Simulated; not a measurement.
## HfTeS under changes of volume

One of the cells (27.761 Å³/atom); the others are scaled copies at fixed shape and fractional positions:

```
Hf Te S
1.0
     3.81538    0.00000    0.00000
    -1.90769    3.30422    0.00000
     0.00000    0.00000    6.60612
Hf Te S
1 1 1
Direct
  0.33333 0.66667 0.02986
  0.00000 0.00000 0.74743
  0.66667 0.33333 0.22271
```

The cell comes from a database or a generator and needn't be the stable form of this composition.

| Property | Result |
| --- | --- |
| Program | unnamed code |
| Functional | PBEsol |
| Potentials or basis | built-in PAW |
| Cutoff | 420 eV (not typed: the program's choice for these potentials) |
| k mesh | 8 × 8 × 4 |
| Occupations | fermi-dirac, width 0.05 eV |
| Spin | no spin polarisation |

```tsv
volume (Å³/atom)	energy over the lowest point (meV/atom)	pressure (GPa)	largest force (eV/Å)
26.095	7.81	2.9	0.862
26.650	0.98	1.1	0.579
27.206	0.00	-0.5	0.313
27.761	4.24	-1.9	0.135
28.316	?	?	?
28.871	26.38	-4.4	0.446
29.426	43.41	-5.5	0.614
```

Problem. What does the run at 28.316 Å³/atom give?

Solution. Energy over the lowest point 13.19 meV/atom; pressure -3.2 GPa; largest force 0.266 eV/Å.

Worked out: A Birch-Murnaghan fit of order 3 (a polynomial in V^(-2/3)) to the other rows has its minimum at 27.03 Å³/atom with B0 = V·E''(V) = 76 GPa and B' = 4.1 at fixed shape and positions, which overstates the stiffness. It gives 13.19 meV/atom at 28.316 Å³/atom, against the run's 13.19, and -dE/dV = -3.2 GPa, against -3.2.

Energies are extrapolated to zero smearing.

Caveats: this functional lacks dispersion, which binds the layers, so the pressure and a relaxed spacing across them are unreliable; the PAW data sets come from PBE, with cores solved anew for the run's functional, which leaves a small shift of forces and pressure.

Cost: 7 timed runs behind this (PBEsol single point; inputs of 3 atoms) took 4.5 to 6.5 s of wall time each (median 4.7 s), on one thread of Intel Xeon at 2.3 GHz. Launch command: `dft run input.yaml --threads 1 --pin off --max-ram 3584MiB --backend cpu --events-out ev --progress --plain --runs-dir out`. The hosts were shared, and the program was a development build.
